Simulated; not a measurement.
# V3Fe: where the electrons are, part 2 of 2

Aim: see in V3Fe how the density differs from that of free atoms, which states sit where, how the functional moves the density, how expansion changes the bonding charge, how the density follows a moved atom and where an added electron goes. The geometry is as listed and is not relaxed.

DFT r2SCAN, scalar-relativistic, plane waves, PAW.

## Step 6: The cell at 120 % of its volume

Fractional coordinates and the k mesh are kept.

Input file input.yaml:

```yaml
crystal:
  lattice:
    - [0.0, 3.0807056595, 3.0807056595]
    - [3.0807056595, 0.0, 3.0807056595]
    - [3.0807056595, 3.0807056595, 0.0]
  atoms:
    - { symbol: V, position: [0.25, 0.25, 0.25] }
    - { symbol: V, position: [0.75, 0.75, 0.75] }
    - { symbol: V, position: [0.5, 0.5, 0.5] }
    - { symbol: Fe, position: [0.0, 0.0, 0.0] }
basis:
  ecutwfc: 500
  fft_grid_basis: typed
kpoints:
  mp_grid: { grid: [10, 10, 10] }
hamiltonian:
  xc: r2scan
scf:
  occupations: { method: gaussian, width: 0.05 }
output:
  forces: true
  stress: true
  eigenvalues: true
  bader: true
  write_density: true
  volumetric_format: npy
  elf: true
```

On the command line:

```sh
$ dft run input.yaml --threads 1 --pin off --max-ram 2560MiB --backend cpu --events-out ev --progress --plain --runs-dir out
```

The program printed:

```text
Warning: RAYON_NUM_THREADS=1 ignored (pool sized by the plan → 1); use --threads N
Engine: dft, x86_64-unknown-linux-gnu
Pseudopotentials: kind: paw
Pseudopotential: V, paw, valence charge 13, recommended cutoff 500 eV (meta_gga), V.paw
Pseudopotential: Fe, paw, valence charge 16, recommended cutoff 500 eV (meta_gga), Fe.paw
Functional definition: r2SCAN
  parameter k0 = 0.174
  parameter k1 = 0.065
  parameter a1 = 4.9479
  exchange = r2scan_x(k0 = k0, k1 = k1, a1 = a1)
  correlation = r2scan_c
Crystal: 4 atoms, lattice volume = 58.476 Å³
Basis set: ecut = 500 eV, 1459 PW (Γ), exchange–correlation on 128×128×128 points (64 copies of the dense FFT grid, shifted against one another)
Bands: 33, of which v1, the nominal top of the filled ones, is band 28 counted from 1 (27 counted from 0)
Symmetry: 48 space group operations
Space group: Fm-3m (ITA 225), of the structure as read, at distance tolerance 3.9e-5 Å
k-points: 47 of 1000
Non-local potential: V, projectors of the file, l = 0: 3, l = 1: 2, l = 2: 3, l = 3: 1
Non-local potential: Fe, projectors of the file, l = 0: 3, l = 1: 2, l = 2: 3, l = 3: 1
PAW form: soft (Blöchl's): semilocal exchange-correlation on the pseudo side does not see the compensation charge
PAW frozen core: V, regenerated for the run's functional (the file was generated under x = pbe(κ = 0.804, μ = 0.2195149727645171), c = pbe(β = 0.06672455060314922))
PAW frozen core: Fe, regenerated for the run's functional (the file was generated under x = pbe(κ = 0.804, μ = 0.2195149727645171), c = pbe(β = 0.06672455060314922))
PAW one-centre angular grid: V, 590 points (default); XC on 160 Gauss nodes
PAW one-centre angular grid: Fe, 590 points (default); XC on 160 Gauss nodes
Initial density: superposition of atomic densities (neutral atoms: chi_scale 0, normalization atom), corrected by the library's trained network
Initial wavefunctions: pseudopotential atomic-orbital guess
Functional: x = r2scan, c = r2scan; τ floored in thin density (d = 2e-4 eV/Å³)
SCF iter   1: F=—  HF=-13236.148152 eV  |F-HF|=—  |Δ(HF+E_count)|=         —  Δρ=2.18e-2  dr2=2.65e-1  dr2_τ=6.74e-2  ethr=1.77e-3  ⟨swp⟩=3.9  Hψ=4970  notcnv=0
preconditioner: auto → Kerker (q_TF=auto, 2.701 Å⁻¹)  [metal: Δε(μ)=0.011 eV  Ē_g=2.961 eV  σ=0.050 eV  W_gap=0.12  n_scr=14 (ndim 8)  ℏωp=23.3 eV  f_vac=0.000  D(μ)=3.76/eV (n_scr^D=50)]
SCF iter   2: F=—  HF=-13236.237789 eV  |F-HF|=—  |Δ(HF+E_count)|=   8.96e-2  Δρ=3.84e-2  dr2=9.91e-1  dr2_τ=2.60e-2  ethr=4.83e-4  ⟨swp⟩=2.9  Hψ=3013  notcnv=0  defer=47  recentre
SCF iter   3: F=—  HF=-13236.223892 eV  |F-HF|=—  |Δ(HF+E_count)|=   1.39e-2  Δρ=2.76e-2  dr2=5.10e-1  dr2_τ=7.47e-3  ethr=4.83e-4  ⟨swp⟩=2.2  Hψ=2247  notcnv=0  defer=47
SCF iter   4: F=—  HF=-13236.201091 eV  |F-HF|=—  |Δ(HF+E_count)|=   2.28e-2  Δρ=6.17e-3  dr2=1.55e-2  dr2_τ=9.88e-4  ethr=4.83e-4  ⟨swp⟩=2.0  Hψ=2026  notcnv=0  defer=47
SCF iter   5: F=—  HF=-13236.201775 eV  |F-HF|=—  |Δ(HF+E_count)|=   6.83e-4  Δρ=3.72e-3  dr2=1.84e-3  dr2_τ=4.14e-4  ethr=2.83e-5  ⟨swp⟩=2.0  Hψ=2050  notcnv=0  defer=47
SCF iter   6: F=—  HF=-13236.204478 eV  |F-HF|=—  |Δ(HF+E_count)|=   2.70e-3  Δρ=1.31e-3  dr2=6.41e-4  dr2_τ=3.08e-5  ethr=3.34e-6  ⟨swp⟩=2.2  Hψ=2432  notcnv=0  defer=47
SCF iter   7: F=—  HF=-13236.204617 eV  |F-HF|=—  |Δ(HF+E_count)|=   1.39e-4  Δρ=3.46e-4  dr2=7.09e-5  dr2_τ=1.80e-6  ethr=1.17e-6  ⟨swp⟩=2.0  Hψ=2054  notcnv=0  defer=47
SCF iter   8: F=—  HF=-13236.204634 eV  |F-HF|=—  |Δ(HF+E_count)|=   1.70e-5  Δρ=1.67e-4  dr2=1.80e-5  dr2_τ=4.16e-7  ethr=1.29e-7  ⟨swp⟩=2.0  Hψ=2042  notcnv=0  defer=47
SCF iter   9: F=—  HF=-13236.204634 eV  |F-HF|=—  |Δ(HF+E_count)|=   2.18e-7  Δρ=5.35e-5  dr2=1.91e-6  dr2_τ=2.71e-8  ethr=3.28e-8  ⟨swp⟩=1.9  Hψ=1580  notcnv=0  defer=47
SCF iter  10: F=-13236.204634 eV  HF=-13236.204634 eV  |F-HF|=7.33e-8  |Δ(HF+E_count)|=   2.19e-9  Δρ=1.12e-5  dr2=9.02e-8  dr2_τ=1.36e-9  ethr=1.82e-10  ⟨swp⟩=7.2  Hψ=6447  notcnv=0
SCF 1 converged in 10 iterations: F = -13236.204634 eV  dr2 = 9.02e-8
SCF converged after 10 iterations
Free energy (F): -13236.204634 eV
Harris-Foulkes:  -13236.204634 eV  (|F-HF|=7.33e-8)
Internal energy: -13236.199895 eV  (E = F + TS)
E sigma→0 (E₀):  -13236.202264 eV
Entropy (-TS):   -0.004739 eV (-1.185 meV/atom)
Fermi energy:    14.647430 eV
--- Per-component energies (eV) ---
  E_band       = -852.280901
  E_kinetic    = 1346.171290
  E_local      = -5260.512386  (includes V_loc(G=0)·N_el)
  E_nonlocal   = 77.136135
  E_hartree    = 2287.750361
  E_xc         = -489.092901
  E_vxc        = -715.278887  (∫ρ·V_xc dr)
  E_paw        = -4735.471980  (= ΣΔE_a)
  E_vpaw       = -924.207746  (= ΣTr[D̂ρ^β])
  E_aug_tail   = 0.000785  (compensation charges beyond the density's cutoff)
  E_vtau       = 48.898152  (kinetic-family band-sum trace: ∫τ·v_τ [+ j·A + Jᵃ·Aᵃ] dr)
  E_ewald      = -6461.094380
  E_core_change = -1.086818  (= ΣΔE_core)
  E_smearing   = -0.004739  (= −TS)
  E_closure    = -0.000000  (closes the sum)
  Σ components = -13236.204634   (vs F -13236.204634, Δ=0.00e0)
--- Forces (eV/Å), atoms counted from 1 ---
  atom   1  V     -0.00000000     0.00000000    -0.00000000
  atom   2  V      0.00000000    -0.00000000     0.00000000
  atom   3  V      0.00000000    -0.00000000    -0.00000000
  atom   4  Fe    -0.00000000     0.00000000    -0.00000000
  max |Σ_I F_I| component: 2.78e-17 eV/Å
--- Stress (GPa, compression-positive) ---
      -28.690035      -0.000000      -0.000000
        0.000000     -28.690035      -0.000000
        0.000000       0.000000     -28.690035
  P = ⅓ Tr σ = -28.6900 GPa (-286.900 kbar)
--- Band table (eV; the first three rows and the last of 47) ---
  k-point 0: bands = ["-75.5112", "-52.1407", "-52.0939", "-51.5790", "-40.1884", "-40.1884", "-40.1884", "-24.8281", "-24.8281", "-24.8281", "-24.7885", "-24.7885", "-24.7885", "-24.2388", "-24.2388", "-24.2388", "7.4579", "11.7496", "11.7496", "12.8028", "12.8028", "12.8028", "13.1481", "13.1481", "13.1481", "14.5341", "14.5341", "14.5341", "15.3581", "15.3581", "17.0945", "17.0945", "17.2197"]
  k-point 1: bands = ["-75.5112", "-52.1389", "-52.0947", "-51.5799", "-40.1884", "-40.1884", "-40.1883", "-24.8431", "-24.8321", "-24.8321", "-24.7865", "-24.7865", "-24.7713", "-24.2418", "-24.2370", "-24.2370", "7.6017", "11.8151", "11.8151", "12.7030", "12.7971", "12.7971", "13.1306", "13.1792", "13.1792", "14.4958", "14.4958", "14.6108", "15.3641", "15.3641", "16.9183", "16.9723", "16.9723"]
  k-point 2: bands = ["-75.5112", "-52.1341", "-52.0971", "-51.5826", "-40.1884", "-40.1884", "-40.1883", "-24.8576", "-24.8408", "-24.8408", "-24.7826", "-24.7826", "-24.7528", "-24.2479", "-24.2321", "-24.2321", "8.0220", "12.0017", "12.0017", "12.5618", "12.8060", "12.8060", "12.9225", "13.2382", "13.2382", "14.3672", "14.3672", "14.8151", "15.4017", "15.4017", "16.1837", "16.7220", "16.7220"]
  k-point 46: bands = ["-75.5112", "-52.1122", "-52.1087", "-51.5934", "-40.1887", "-40.1884", "-40.1881", "-24.9447", "-24.8691", "-24.8461", "-24.8029", "-24.7131", "-24.7094", "-24.2592", "-24.2288", "-24.2024", "11.1202", "11.4805", "11.4927", "11.5794", "13.1207", "13.2474", "13.3798", "13.7248", "13.9454", "14.1658", "14.1673", "14.3706", "15.1336", "15.3515", "15.6724", "15.8623", "16.5194"]
--- Bader charges: 4 sites ---
  site symbol  charge [e]  shift [e]
     0      V      0.5068     0.0040
     1      V      0.5068     0.0040
     2      V      0.1587     0.0022
     3     Fe     -1.1722     0.0058
  estimated error of the sums over rays = 6.8e-4 e
```

Wall time 41 s (1 thread of Intel Xeon Platinum 8375C at 2.90GHz (Ice Lake), shared host); peak memory 0.69 GiB.

Deformation density at this volume.

Deformation density in a lattice plane of the grid's cell (edges 4.36 and 4.36 Å, at 0.000 of the third edge), which holds Fe.

Values in 10⁻³ e/Å³, 12 rows by 12 columns:
```
 -62.92  -44.71   64.56   18.98   24.79   21.09    5.66    5.74   20.51   24.74   20.73   60.81
  46.32   64.56   44.78   17.99   23.99   20.25   -1.83  -15.05   -1.72   18.78   23.60   20.73
  20.41   18.98   17.99   21.24   24.75   20.33    0.75   -7.45   -5.42    2.31   18.78   24.74
  26.97   24.79   23.99   24.75   27.38   20.67   -1.83   -6.48   10.40   -5.42   -1.72   20.51
  19.61   21.09   20.25   20.33   20.67   19.02    5.66  -15.56   -6.48   -7.45  -15.05    5.74
  12.89    5.66   -1.83    0.75   -1.83    5.66   12.89    5.66   -1.83    0.75   -1.83    5.66
  19.61    5.74  -15.05   -7.45   -6.48  -15.56    5.66   19.02   20.67   20.33   20.25   21.09
  26.97   20.51   -1.72   -5.42   10.40   -6.48   -1.83   20.67   27.38   24.75   23.99   24.79
  20.41   24.74   18.78    2.31   -5.42   -7.45    0.75   20.33   24.75   21.24   17.99   18.98
  46.32   20.73   23.60   18.78   -1.72  -15.05   -1.83   20.25   23.99   17.99   44.78   64.56
 -62.92   60.81   20.73   24.74   20.51    5.74    5.66   21.09   24.79   18.98   64.56  -44.71
-410.89  -62.92   46.32   20.41   26.97   19.61   12.89   19.61   26.97   20.41   46.32  -62.92
```
Columns run along the first of these edges and rows up along the second, over one cell in 12 and 12 even steps from the bottom left corner. Atoms in the plane (fractional): Fe at (0.00, 0.00).

V–V (2.67 Å): Δρ is +0.03 e/Å³ at the midpoint.
Fe–V (2.67 Å): Δρ is +0.02 e/Å³ at the midpoint.
Outside the cores the largest gain is 0.04 e/Å³, at the edge of the V core regions, and the largest loss 0.06 e/Å³, at the edge of the V core regions.
The rearranged charge, half the integral of |Δρ|, is about 0.22 e an atom.
Bader charges: V +0.16 to +0.51 and Fe −1.17 e.

## Step 7: Moving Fe4 by 0.05 Å

The shift is (0.050, 0.000, 0.000) Å; all periodic copies of the atom move with it.

Input file input.yaml:

```yaml
crystal:
  lattice:
    - [0.0, 2.89905502, 2.89905502]
    - [2.89905502, 0.0, 2.89905502]
    - [2.89905502, 2.89905502, 0.0]
  atoms:
    - { symbol: V, position: [0.25, 0.25, 0.25] }
    - { symbol: V, position: [0.75, 0.75, 0.75] }
    - { symbol: V, position: [0.5, 0.5, 0.5] }
    - { symbol: Fe, position: [-0.0086234997, 0.0086234997, 0.0086234997] }
basis:
  ecutwfc: 500
  fft_grid_basis: typed
kpoints:
  mp_grid: { grid: [10, 10, 10] }
hamiltonian:
  xc: r2scan
scf:
  occupations: { method: gaussian, width: 0.05 }
output:
  forces: true
  stress: true
  eigenvalues: true
  bader: true
  write_density: true
  volumetric_format: npy
```

On the command line:

```sh
$ dft run input.yaml --threads 1 --pin off --max-ram 2560MiB --backend cpu --events-out ev --progress --plain --runs-dir out
```

The program printed, shortened:

```text
Warning: RAYON_NUM_THREADS=1 ignored (pool sized by the plan → 1); use --threads N
[...]
[... 4 set-up lines as earlier in the session ...]
[...]
Crystal: 4 atoms, lattice volume = 48.730 Å³
Basis set: ecut = 500 eV, 1243 PW (Γ), exchange–correlation on 120×120×120 points (64 copies of the dense FFT grid, shifted against one another)
Bands: 33, of which v1, the nominal top of the filled ones, is band 28 counted from 1 (27 counted from 0)
Symmetry: 8 space group operations
Space group: I4mm (ITA 107), of the structure as read, at distance tolerance 3.7e-5 Å
k-points: 102 of 1000 (time reversal used)
[...]
SCF converged after 10 iterations
Free energy (F): -13237.229939 eV
[...]
E sigma→0 (E₀):  -13237.228061 eV
Entropy (-TS):   -0.003756 eV (-0.939 meV/atom)
Fermi energy:    18.264037 eV
[...]
--- Forces (eV/Å), atoms counted from 1 ---
  atom   1  V      0.18399319     0.00000000    -0.00000000
  atom   2  V      0.18399319     0.00000000     0.00000000
  atom   3  V      0.16757832    -0.00000000     0.00000000
  atom   4  Fe    -0.53558064    -0.00000000     0.00000000
[...]
--- Stress (GPa, compression-positive) ---
       -0.652542      -0.000000       0.000000
       -0.000000      -0.700813       0.000000
        0.000000       0.000000      -0.700813
  P = ⅓ Tr σ = -0.6847 GPa (-6.847 kbar)
--- Band table (eV; the first three rows and the last of 102) ---
[...]
--- Bader charges: 4 sites ---
  site symbol  charge [e]  shift [e]
     0      V      0.5556     0.0026
     1      V      0.5556     0.0026
     2      V      0.2285     0.0002
     3     Fe     -1.3397     0.0051
  estimated error of the sums over rays = 1.0e-3 e
```

Wall time 62 s (1 thread of Intel Xeon Platinum 8375C at 2.90GHz (Ice Lake), shared host); peak memory 0.69 GiB.

Change of the density less the rigid motion of the neutral atom's own density.

About 0.08 e is rearranged in the cell. The largest gain outside the cores, 0.02 e/Å³, lies at the edge of the Fe core regions, and the largest loss, 0.009 e/Å³, at the edge of the Fe core regions.

The force on it changes by 0.54 eV/Å along the move, against it: a stiffness of about 11 eV/Å² for this sublattice shift.

## Step 8: Adding 0.1 electron a cell

A uniform background keeps the cell neutral, and the atoms stay fixed.

Input file input.yaml:

```yaml
crystal:
  lattice:
    - [0.0, 2.89905502, 2.89905502]
    - [2.89905502, 0.0, 2.89905502]
    - [2.89905502, 2.89905502, 0.0]
  atoms:
    - { symbol: V, position: [0.25, 0.25, 0.25] }
    - { symbol: V, position: [0.75, 0.75, 0.75] }
    - { symbol: V, position: [0.5, 0.5, 0.5] }
    - { symbol: Fe, position: [0.0, 0.0, 0.0] }
total_charge: -0.1
basis:
  ecutwfc: 500
  fft_grid_basis: typed
kpoints:
  mp_grid: { grid: [10, 10, 10] }
hamiltonian:
  xc: r2scan
scf:
  occupations: { method: gaussian, width: 0.05 }
output:
  forces: true
  stress: true
  eigenvalues: true
  bader: true
  write_density: true
  volumetric_format: npy
```

On the command line:

```sh
$ dft run input.yaml --threads 1 --pin off --max-ram 2560MiB --backend cpu --events-out ev --progress --plain --runs-dir out
```

The program printed, shortened:

```text
Warning: RAYON_NUM_THREADS=1 ignored (pool sized by the plan → 1); use --threads N
[...]
[... 4 set-up lines as earlier in the session ...]
[...]
Crystal: 4 atoms, lattice volume = 48.730 Å³
Basis set: ecut = 500 eV, 1243 PW (Γ), exchange–correlation on 120×120×120 points (64 copies of the dense FFT grid, shifted against one another)
Bands: 34, of which v1, the nominal top of the filled ones, is band 28 counted from 1 (27 counted from 0)
[... 2 set-up lines as earlier in the session ...]
k-points: 47 of 1000
[...]
SCF converged after 13 iterations
Free energy (F): -13235.415667 eV
[...]
E sigma→0 (E₀):  -13235.413524 eV
Entropy (-TS):   -0.004285 eV (-1.071 meV/atom)
Fermi energy:    18.289934 eV
[...]
--- Forces (eV/Å), atoms counted from 1 ---
  atom   1  V      0.00000000     0.00000000     0.00000000
  atom   2  V     -0.00000000    -0.00000000    -0.00000000
  atom   3  V      0.00000000    -0.00000000     0.00000000
  atom   4  Fe    -0.00000000     0.00000000     0.00000000
[...]
--- Stress (GPa, compression-positive) ---
       -3.362795      -0.000000       0.000000
       -0.000000      -3.362795       0.000000
       -0.000000       0.000000      -3.362795
  P = ⅓ Tr σ = -3.3628 GPa (-33.628 kbar)
--- Band table (eV; the first three rows and the last of 47) ---
[...]
--- Bader charges: 4 sites ---
  site symbol  charge [e]  shift [e]
     0      V      0.5353     0.0026
     1      V      0.5353     0.0026
     2      V      0.2010     0.0005
     3     Fe     -1.3715     0.0047
  estimated error of the sums over rays = 1.3e-3 e
```

It took 44 s on 1 thread of Intel Xeon Platinum 8375C at 2.90GHz (Ice Lake), shared host; peak memory 0.65 GiB.

Change of density for each electron added.

Density after less before, for each carrier, in a lattice plane of the grid's cell (edges 4.10 and 4.10 Å, at 0.000 of the third edge), which holds Fe.

Ten even steps from '0' (16.67 × 10⁻³ per Å³) to '9' (112.98 × 10⁻³ per Å³):
```
775310000000000000000124
343210000000000000000012
122110000000000000000000
000000000000000000000000
000000000000000000000000
000000000000000000000000
000000000000000000000000
000000000000000000000000
000000000000000000000000
000000000000000000000000
000000000000000000000000
000000000000000000000000
000000000000000000000000
000000000000000000000000
000000000000000000000000
000000000000000000000000
100000000000000000001122
321000000000000000001234
742100000000000000001357
974210000000000000001247
```
Columns run along the first of these edges and rows up along the second, over one cell in 24 and 20 even steps from the bottom left corner. Atoms in the plane (fractional): Fe at (0.00, 0.00).

**Where does the doped charge go?**

In space (atomic cells sized by Bader volumes, not orbital character) the change of density that the added electron brings, screening included, divides as V about 70 % and Fe about 30 %; this need not match the band edge's orbital character. Outside the cores it is densest at the edge of the V core regions. There is almost no counter-flow of charge.

## Step 9: What came out

What follows sums up all 2 parts.

| quantity | value |
| --- | --- |
| gap on the mesh | none (metal) |
| pressure | -0.8 GPa |
| Bader charges | V +0.23 to +0.56, Fe -1.34 e |
| the states at the Fermi level | V 3d (70 %) and Fe 3d (25 %) |
| with PBEsol | gap none (metal), -4.9 GPa, 31 s against 44 s |
| at 120 % volume | -28.7 GPa, gap none (metal), Bader V +0.16 to +0.51, Fe -1.17 e |
| stiffness against the shift of Fe4 | 10.7 eV/Å² |

**Reading.** PBEsol has more density at the edge of the Fe core regions (up to 0.01 e/Å³) and less 1.6 Å from a V nucleus (by 0.007 e/Å³). V–V goes from 2.51 to 2.67 Å with the volume, and the deformation density at its midpoint stays at +0.03 e/Å³. In space (atomic cells sized by Bader volumes, not orbital character) the change of density that the added electron brings, screening included, divides as V about 70 % and Fe about 30 %; this need not match the band edge's orbital character. Spin polarisation is off in the runs that give these values; a magnetic solution could lie lower.
